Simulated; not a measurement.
# ScAl: a two-dimensional strain map, part 3 of 4

The task, for ScAl: map the energy over biaxial and axial strain.

DFT PBE, scalar-relativistic, plane waves, PAW. The steps go on from the part before.

**19. Point p = -0.030, q = 0.015**

Contents of input.yaml:

```yaml
crystal:
  lattice:
    - [3.2692385009, 0.0, 0.0]
    - [0.0, 3.2692385009, 0.0]
    - [0.0, 0.0, 3.4209042045]
  atoms:
    - { symbol: Sc, position: [0.5, 0.5, 0.5] }
    - { symbol: Al, position: [0.0, 0.0, 0.0] }
basis:
  ecutwfc: 420
kpoints:
  mp_grid: { grid: [14, 14, 14] }
hamiltonian:
  xc: pbe
scf:
  occupations: { method: gaussian, width: 0.15 }
output:
  forces: true
  stress: true
  eigenvalues: true
```

Run with:

```console
dft run input.yaml --threads 1 --pin off --max-ram 2560MiB --backend cpu --events-out ev --progress --plain --runs-dir out
```

What it wrote (excerpt; [...] marks lines left out):

```text
[...]
SCF converged after 6 iterations
Free energy (F): -2674.183600 eV
[...]
E sigma→0 (E₀):  -2674.179578 eV
Entropy (-TS):   -0.008043 eV (-4.021 meV/atom)
Fermi energy:    10.167468 eV
[...]
--- Forces (eV/Å), atoms counted from 1 ---
  atom   1  Sc    -0.00000000    -0.00000000     0.00000000
  atom   2  Al    -0.00000000     0.00000000     0.00000000
[...]
--- Stress (GPa, compression-positive) ---
        4.931146       0.000000       0.000000
        0.000000       4.931146       0.000000
        0.000000       0.000000       3.997502
  P = ⅓ Tr σ = 4.6199 GPa (46.199 kbar)
--- Band table (eV; the first three rows and the last of 288) ---
  k-point 0: bands = ["-39.1577", "-17.7756", "-17.7185", "-17.7185", "1.5206", "9.3493", "9.4817", "12.9392", "12.9392", "13.1749", "13.3744"]
[...]
```

It took 5.3 s on 1 thread of Intel Xeon at 2.70GHz, shared host; peak memory 0.42 GiB.

**20. Changed: xc_grid 4, xc pbesol, ecutwfc left out**

Changes to input.yaml since step 19:

```diff
@@ -9,3 +9,3 @@
 basis:
-  ecutwfc: 420
+  xc_grid: 4
 kpoints:
@@ -13,3 +13,3 @@
 hamiltonian:
-  xc: pbe
+  xc: pbesol
 scf:
@@ -18,3 +18,3 @@
   forces: true
+  eigenvalues: true
   stress: true
-  eigenvalues: true
```

Run with:

```console
dft run input.yaml --threads 1 --pin off --max-ram 2560MiB --backend cpu --events-out ev --progress --plain --runs-dir out
```

What it wrote (excerpt; [...] marks lines left out):

```text
Warning: RAYON_NUM_THREADS=1 ignored (pool sized by the plan → 1); use --threads N
[...]
[... 3 set-up lines as earlier in the session ...]
Functional definition: PBEsol
[...]
Crystal: 2 atoms, lattice volume = 36.562 Å³
[...]
  atom   1  Sc     0.00000000     0.00000000     0.00000000
  atom   2  Al     0.00000000     0.00000000     0.00000000
[...]
--- Stress (GPa, compression-positive) ---
        2.331009       0.000000       0.000000
        0.000000       2.331009       0.000000
        0.000000       0.000000       1.409887
  P = ⅓ Tr σ = 2.0240 GPa (20.240 kbar)
--- Band table (eV; the first three rows and the last of 288) ---
  k-point 0: bands = ["-39.0281", "-17.7407", "-17.6827", "-17.6827", "1.4379", "9.2455", "9.3786", "12.8457", "12.8457", "13.0822", "13.2816"]
[...]
```

It took 5 s on 1 thread of Intel Xeon at 2.70GHz, shared host; peak memory 0.46 GiB.

```
    run     ending   energy change  pressure (GPa)  gap (eV)  force (eV/Å)  cycles   time
step 19  converged               -             4.6      0.00          0.00       6  5.3 s
variant  converged  not comparable             2.0      0.00          0.00       6    5 s
```

Total energies don't compare across a change of functional; the pressure goes from 4.6 to 2.0 GPa. The numerical grids changed too.

**21. At p = -0.015, q = -0.030**

Changes to input.yaml since step 19:

```diff
@@ -2,5 +2,5 @@
   lattice:
-    - [3.2692385009, 0.0, 0.0]
-    - [0.0, 3.2692385009, 0.0]
-    - [0.0, 0.0, 3.4209042045]
+    - [3.3197937355, 0.0, 0.0]
+    - [0.0, 3.3197937355, 0.0]
+    - [0.0, 0.0, 3.2692385009]
   atoms:
```

Run with:

```console
dft run input.yaml --threads 1 --pin off --max-ram 2560MiB --backend cpu --events-out ev --progress --plain --runs-dir out
```

What it wrote (excerpt; [...] marks lines left out):

```text
Warning: RAYON_NUM_THREADS=1 ignored (pool sized by the plan → 1); use --threads N
[...]
[... 4 set-up lines as earlier in the session ...]
[...]
Crystal: 2 atoms, lattice volume = 36.030 Å³
[...]
  atom   1  Sc     0.00000000    -0.00000000    -0.00000000
  atom   2  Al     0.00000000     0.00000000     0.00000000
[...]
--- Stress (GPa, compression-positive) ---
        5.828550       0.000000       0.000000
        0.000000       5.828550       0.000000
        0.000000       0.000000       6.300418
  P = ⅓ Tr σ = 5.9858 GPa (59.858 kbar)
--- Band table (eV; the first three rows and the last of 288) ---
  k-point 0: bands = ["-38.9395", "-17.5274", "-17.5274", "-17.5069", "1.6407", "9.5469", "9.5890", "13.1742", "13.2607", "13.2607", "14.2004"]
[...]
```

Run time: 5.4 s. Hardware: 1 thread of Intel Xeon at 2.70GHz, shared host; peak memory 0.41 GiB.

**22. Changing settings: occupations.method cold, occupations.width 0.025**

Changes to input.yaml since step 21:

```diff
@@ -15,6 +15,6 @@
 scf:
-  occupations: { method: gaussian, width: 0.15 }
+  occupations: { method: cold, width: 0.025 }
 output:
   forces: true
+  eigenvalues: true
   stress: true
-  eigenvalues: true
```

Run with:

```console
dft run input.yaml --threads 1 --pin off --max-ram 2560MiB --backend cpu --events-out ev --progress --plain --runs-dir out
```

What it wrote (excerpt; [...] marks lines left out):

```text
Warning: RAYON_NUM_THREADS=1 ignored (pool sized by the plan → 1); use --threads N
[...]
[... 4 set-up lines as earlier in the session ...]
[...]
Crystal: 2 atoms, lattice volume = 36.030 Å³
[...]
  atom   1  Sc     0.00000000    -0.00000000    -0.00000000
  atom   2  Al    -0.00000000     0.00000000     0.00000000
[...]
--- Stress (GPa, compression-positive) ---
        5.835129       0.000000       0.000000
        0.000000       5.835129       0.000000
        0.000000       0.000000       6.164018
  P = ⅓ Tr σ = 5.9448 GPa (59.448 kbar)
--- Band table (eV; the first three rows and the last of 288) ---
  k-point 0: bands = ["-38.9382", "-17.5260", "-17.5260", "-17.5060", "1.6403", "9.5476", "9.5894", "13.1754", "13.2617", "13.2617", "14.2000"]
[...]
```

Run time: 4.5 s. Hardware: 1 thread of Intel Xeon at 2.70GHz, shared host; peak memory 0.42 GiB.

```
    run     ending        energy change  pressure (GPa)  gap (eV)  force (eV/Å)  cycles   time
step 21  converged                    0             6.0      0.00          0.00       6  5.4 s
variant  converged  +0.1 meV/atom (σ→0)             5.9      0.00          0.00       5  4.5 s
```

Changing the smearing hardly moves the energy: +0.1 meV/atom. Cost: 5 SCF cycles against 6.

**23. Point p = -0.015, q = 0.000**

Changes to input.yaml since step 21:

```diff
@@ -4,3 +4,3 @@
     - [0.0, 3.3197937355, 0.0]
-    - [0.0, 0.0, 3.2692385009]
+    - [0.0, 0.0, 3.37034897]
   atoms:
```

Run with:

```console
dft run input.yaml --threads 1 --pin off --max-ram 2560MiB --backend cpu --events-out ev --progress --plain --runs-dir out
```

What it wrote (excerpt; [...] marks lines left out):

```text
[...]
SCF converged after 6 iterations
Free energy (F): -2674.200568 eV
[...]
E sigma→0 (E₀):  -2674.196263 eV
Entropy (-TS):   -0.008611 eV (-4.306 meV/atom)
Fermi energy:    9.993720 eV
[...]
--- Forces (eV/Å), atoms counted from 1 ---
  atom   1  Sc     0.00000000     0.00000000     0.00000000
  atom   2  Al     0.00000000     0.00000000     0.00000000
[...]
--- Stress (GPa, compression-positive) ---
        3.243766       0.000000       0.000000
        0.000000       3.243766       0.000000
        0.000000       0.000000       2.912579
  P = ⅓ Tr σ = 3.1334 GPa (31.334 kbar)
--- Band table (eV; the first three rows and the last of 288) ---
  k-point 0: bands = ["-39.3878", "-17.9820", "-17.9633", "-17.9633", "1.3972", "9.2414", "9.2826", "12.7521", "12.7521", "12.8314", "13.5889"]
[...]
```

Wall time 7.9 s (1 thread of Intel Xeon at 2.70GHz, shared host); peak memory 0.42 GiB.

**24. Changed: preconditioner kerker_dos**

Changes to input.yaml since step 23:

```diff
@@ -16,5 +16,6 @@
   occupations: { method: gaussian, width: 0.15 }
+  mixing: { preconditioner: kerker_dos }
 output:
   forces: true
+  eigenvalues: true
   stress: true
-  eigenvalues: true
```

Run with:

```console
dft run input.yaml --threads 1 --pin off --max-ram 2560MiB --backend cpu --events-out ev --progress --plain --runs-dir out
```

What it wrote (excerpt; [...] marks lines left out):

```text
Warning: RAYON_NUM_THREADS=1 ignored (pool sized by the plan → 1); use --threads N
[...]
[... 4 set-up lines as earlier in the session ...]
[...]
Crystal: 2 atoms, lattice volume = 37.145 Å³
[...]
  atom   1  Sc     0.00000000     0.00000000     0.00000000
  atom   2  Al    -0.00000000     0.00000000     0.00000000
[...]
--- Stress (GPa, compression-positive) ---
        3.243769       0.000000       0.000000
        0.000000       3.243769       0.000000
        0.000000       0.000000       2.912567
  P = ⅓ Tr σ = 3.1334 GPa (31.334 kbar)
--- Band table (eV; the first three rows and the last of 288) ---
  k-point 0: bands = ["-39.3878", "-17.9820", "-17.9633", "-17.9633", "1.3972", "9.2414", "9.2826", "12.7521", "12.7521", "12.8314", "13.5889"]
[...]
```

Run time: 6.8 s. Hardware: 1 thread of Intel Xeon at 2.70GHz, shared host; peak memory 0.42 GiB.

```
    run     ending  energy change  pressure (GPa)  gap (eV)  force (eV/Å)  cycles   time
step 23  converged              0             3.1      0.00          0.00       6  7.9 s
variant  converged   0.0 meV/atom             3.1      0.00          0.00       6  6.8 s
```

Energy and cycle count are those of the reference, so the change (mixing) left the result and the number of cycles as they were.

**25. Point p = -0.015, q = 0.030**

Changes to input.yaml since step 23:

```diff
@@ -4,3 +4,3 @@
     - [0.0, 3.3197937355, 0.0]
-    - [0.0, 0.0, 3.37034897]
+    - [0.0, 0.0, 3.4714594391]
   atoms:
```

Run with:

```console
dft run input.yaml --threads 1 --pin off --max-ram 2560MiB --backend cpu --events-out ev --progress --plain --runs-dir out
```

What it wrote (excerpt; [...] marks lines left out):

```text
Warning: RAYON_NUM_THREADS=1 ignored (pool sized by the plan → 1); use --threads N
[...]
[... 4 set-up lines as earlier in the session ...]
[...]
Crystal: 2 atoms, lattice volume = 38.259 Å³
[...]
  atom   1  Sc    -0.00000000    -0.00000000     0.00000000
  atom   2  Al    -0.00000000     0.00000000     0.00000000
[...]
--- Stress (GPa, compression-positive) ---
        0.954742       0.000000       0.000000
        0.000000       0.954742       0.000000
        0.000000       0.000000       0.218340
  P = ⅓ Tr σ = 0.7093 GPa (7.093 kbar)
--- Band table (eV; the first three rows and the last of 288) ---
  k-point 0: bands = ["-39.8170", "-18.4313", "-18.3804", "-18.3804", "1.1685", "8.9049", "9.0256", "12.2793", "12.2793", "12.4975", "12.6821"]
[...]
```

Run time: 6.4 s. Hardware: 1 thread of Intel Xeon at 2.70GHz, shared host; peak memory 0.42 GiB.

**26. p = 0.000, q = -0.015**

Changes to input.yaml since step 25:

```diff
@@ -2,5 +2,5 @@
   lattice:
-    - [3.3197937355, 0.0, 0.0]
-    - [0.0, 3.3197937355, 0.0]
-    - [0.0, 0.0, 3.4714594391]
+    - [3.37034897, 0.0, 0.0]
+    - [0.0, 3.37034897, 0.0]
+    - [0.0, 0.0, 3.3197937355]
   atoms:
```

Run with:

```console
dft run input.yaml --threads 1 --pin off --max-ram 2560MiB --backend cpu --events-out ev --progress --plain --runs-dir out
```

What it wrote (excerpt; [...] marks lines left out):

```text
[...]
SCF converged after 6 iterations
Free energy (F): -2674.209258 eV
[...]
E sigma→0 (E₀):  -2674.204845 eV
Entropy (-TS):   -0.008826 eV (-4.413 meV/atom)
Fermi energy:    9.818998 eV
[...]
--- Forces (eV/Å), atoms counted from 1 ---
  atom   1  Sc     0.00000000     0.00000000     0.00000000
  atom   2  Al    -0.00000000     0.00000000     0.00000000
[...]
--- Stress (GPa, compression-positive) ---
        1.710147       0.000000       0.000000
        0.000000       1.710147       0.000000
        0.000000       0.000000       2.095186
  P = ⅓ Tr σ = 1.8385 GPa (18.385 kbar)
--- Band table (eV; the first three rows and the last of 288) ---
  k-point 0: bands = ["-39.6076", "-18.1954", "-18.1954", "-18.1772", "1.2799", "9.0932", "9.1310", "12.5035", "12.5836", "12.5836", "13.4678"]
[...]
```

Run time: 5.8 s. Hardware: 1 thread of Intel Xeon at 2.70GHz, shared host; peak memory 0.42 GiB.

**27. Changed: ecutwfc 700 eV, basis.precision f64, eigensolver.kind davidson**

Changes to input.yaml since step 26:

```diff
@@ -9,3 +9,4 @@
 basis:
-  ecutwfc: 420
+  ecutwfc: "700 eV"
+  precision: f64
 kpoints:
@@ -16,5 +17,6 @@
   occupations: { method: gaussian, width: 0.15 }
+  eigensolver: { kind: davidson }
 output:
   forces: true
+  eigenvalues: true
   stress: true
-  eigenvalues: true
```

Run with:

```console
dft run input.yaml --threads 1 --pin off --max-ram 2560MiB --backend cpu --events-out ev --progress --plain --runs-dir out
```

What it wrote (excerpt; [...] marks lines left out):

```text
Warning: RAYON_NUM_THREADS=1 ignored (pool sized by the plan → 1); use --threads N
[...]
[... 4 set-up lines as earlier in the session ...]
[...]
Crystal: 2 atoms, lattice volume = 37.710 Å³
[...]
  atom   1  Sc     0.00000000     0.00000000     0.00000000
  atom   2  Al    -0.00000000     0.00000000     0.00000000
[...]
--- Stress (GPa, compression-positive) ---
        1.707805       0.000000       0.000000
        0.000000       1.707805       0.000000
        0.000000       0.000000       2.093709
  P = ⅓ Tr σ = 1.8364 GPa (18.364 kbar)
--- Band table (eV; the first three rows and the last of 288) ---
  k-point 0: bands = ["-39.6082", "-18.1957", "-18.1957", "-18.1774", "1.2798", "9.0930", "9.1308", "12.5033", "12.5834", "12.5834", "13.4676"]
[...]
```

Wall time 14 s (1 thread of Intel Xeon at 2.70GHz, shared host); peak memory 0.46 GiB.

```
    run     ending  energy change  pressure (GPa)  gap (eV)  force (eV/Å)  cycles   time
step 26  converged              0             1.8      0.00          0.00       6  5.8 s
variant  converged  -0.7 meV/atom             1.8      0.00          0.00       6   14 s
```

Changing the cutoff, arithmetic precision and solver moves the energy by -0.7 meV/atom. More plane waves (700 against 420 eV) lower the energy, so the reference carries about that much basis error. Cost: 14 s against 5.8 s.

**28. Point p = 0.000, q = 0.015**

Changes to input.yaml since step 26:

```diff
@@ -4,3 +4,3 @@
     - [0.0, 3.37034897, 0.0]
-    - [0.0, 0.0, 3.3197937355]
+    - [0.0, 0.0, 3.4209042045]
   atoms:
```

Run with:

```console
dft run input.yaml --threads 1 --pin off --max-ram 2560MiB --backend cpu --events-out ev --progress --plain --runs-dir out
```

What it wrote (excerpt; [...] marks lines left out):

```text
Warning: RAYON_NUM_THREADS=1 ignored (pool sized by the plan → 1); use --threads N
[...]
[... 4 set-up lines as earlier in the session ...]
[...]
Crystal: 2 atoms, lattice volume = 38.859 Å³
[...]
  atom   1  Sc     0.00000000     0.00000000     0.00000000
  atom   2  Al    -0.00000000     0.00000000     0.00000000
[...]
--- Stress (GPa, compression-positive) ---
       -0.429212       0.000000       0.000000
        0.000000      -0.429212       0.000000
        0.000000       0.000000      -0.693313
  P = ⅓ Tr σ = -0.5172 GPa (-5.172 kbar)
--- Band table (eV; the first three rows and the last of 288) ---
  k-point 0: bands = ["-40.0380", "-18.6307", "-18.6140", "-18.6140", "1.0539", "8.7998", "8.8370", "12.0992", "12.0992", "12.1727", "12.8903"]
[...]
```

It took 6.7 s on 1 thread of Intel Xeon at 2.70GHz, shared host; peak memory 0.42 GiB.

**29. Point p = 0.015, q = -0.030**

Changes to input.yaml since step 28:

```diff
@@ -2,5 +2,5 @@
   lattice:
-    - [3.37034897, 0.0, 0.0]
-    - [0.0, 3.37034897, 0.0]
-    - [0.0, 0.0, 3.4209042045]
+    - [3.4209042045, 0.0, 0.0]
+    - [0.0, 3.4209042045, 0.0]
+    - [0.0, 0.0, 3.2692385009]
   atoms:
```

Run with:

```console
dft run input.yaml --threads 1 --pin off --max-ram 2560MiB --backend cpu --events-out ev --progress --plain --runs-dir out
```

What it wrote (excerpt; [...] marks lines left out):

```text
[...]
SCF converged after 6 iterations
Free energy (F): -2674.209593 eV
[...]
E sigma→0 (E₀):  -2674.205182 eV
Entropy (-TS):   -0.008823 eV (-4.411 meV/atom)
Fermi energy:    9.640896 eV
[...]
--- Forces (eV/Å), atoms counted from 1 ---
  atom   1  Sc     0.00000000     0.00000000     0.00000000
  atom   2  Al    -0.00000000     0.00000000     0.00000000
[...]
--- Stress (GPa, compression-positive) ---
        0.277459       0.000000       0.000000
        0.000000       0.277459       0.000000
        0.000000       0.000000       1.595771
  P = ⅓ Tr σ = 0.7169 GPa (7.169 kbar)
--- Band table (eV; the first three rows and the last of 288) ---
  k-point 0: bands = ["-39.8170", "-18.4150", "-18.4150", "-18.3618", "1.1686", "8.9137", "9.0159", "12.1910", "12.4327", "12.4327", "13.0084"]
[...]
```

Run time: 5.6 s. Hardware: 1 thread of Intel Xeon at 2.70GHz, shared host; peak memory 0.42 GiB.

**30. At p = 0.015, q = 0.000**

Changes to input.yaml since step 29:

```diff
@@ -4,3 +4,3 @@
     - [0.0, 3.4209042045, 0.0]
-    - [0.0, 0.0, 3.2692385009]
+    - [0.0, 0.0, 3.37034897]
   atoms:
```

Run with:

```console
dft run input.yaml --threads 1 --pin off --max-ram 2560MiB --backend cpu --events-out ev --progress --plain --runs-dir out
```

What it wrote (excerpt; [...] marks lines left out):

```text
[...]
SCF converged after 6 iterations
Free energy (F): -2674.209955 eV
[...]
E sigma→0 (E₀):  -2674.205117 eV
Entropy (-TS):   -0.009676 eV (-4.838 meV/atom)
Fermi energy:    9.309905 eV
[...]
--- Forces (eV/Å), atoms counted from 1 ---
  atom   1  Sc     0.00000000     0.00000000     0.00000000
  atom   2  Al     0.00000000    -0.00000000     0.00000000
[...]
--- Stress (GPa, compression-positive) ---
       -1.684204       0.000000       0.000000
        0.000000      -1.684204       0.000000
        0.000000       0.000000      -1.368591
  P = ⅓ Tr σ = -1.5790 GPa (-15.790 kbar)
--- Band table (eV; the first three rows and the last of 288) ---
  k-point 0: bands = ["-40.2492", "-18.8359", "-18.8359", "-18.8197", "0.9451", "8.6573", "8.6912", "11.8624", "11.9364", "11.9364", "12.7778"]
[...]
```

It took 8.4 s on 1 thread of Intel Xeon at 2.70GHz, shared host; peak memory 0.42 GiB.

**31. At p = 0.015, q = 0.030**

Changes to input.yaml since step 30:

```diff
@@ -4,3 +4,3 @@
     - [0.0, 3.4209042045, 0.0]
-    - [0.0, 0.0, 3.37034897]
+    - [0.0, 0.0, 3.4714594391]
   atoms:
```

Run with:

```console
dft run input.yaml --threads 1 --pin off --max-ram 2560MiB --backend cpu --events-out ev --progress --plain --runs-dir out
```

What it wrote (excerpt; [...] marks lines left out):

```text
[...]
SCF converged after 6 iterations
Free energy (F): -2674.191082 eV
[...]
E sigma→0 (E₀):  -2674.186007 eV
Entropy (-TS):   -0.010151 eV (-5.076 meV/atom)
Fermi energy:    8.981867 eV
[...]
--- Forces (eV/Å), atoms counted from 1 ---
  atom   1  Sc     0.00000000     0.00000000     0.00000000
  atom   2  Al    -0.00000000     0.00000000     0.00000000
[...]
--- Stress (GPa, compression-positive) ---
       -3.430946       0.000000       0.000000
        0.000000      -3.430946       0.000000
        0.000000       0.000000      -3.644020
  P = ⅓ Tr σ = -3.5020 GPa (-35.020 kbar)
--- Band table (eV; the first three rows and the last of 288) ---
  k-point 0: bands = ["-40.6630", "-19.2536", "-19.2387", "-19.2387", "0.7352", "8.3750", "8.4085", "11.4743", "11.4743", "11.5424", "12.2321"]
[...]
```

Wall time 6.6 s (1 thread of Intel Xeon at 2.70GHz, shared host); peak memory 0.43 GiB.

(Continued in part 4 of 4.)
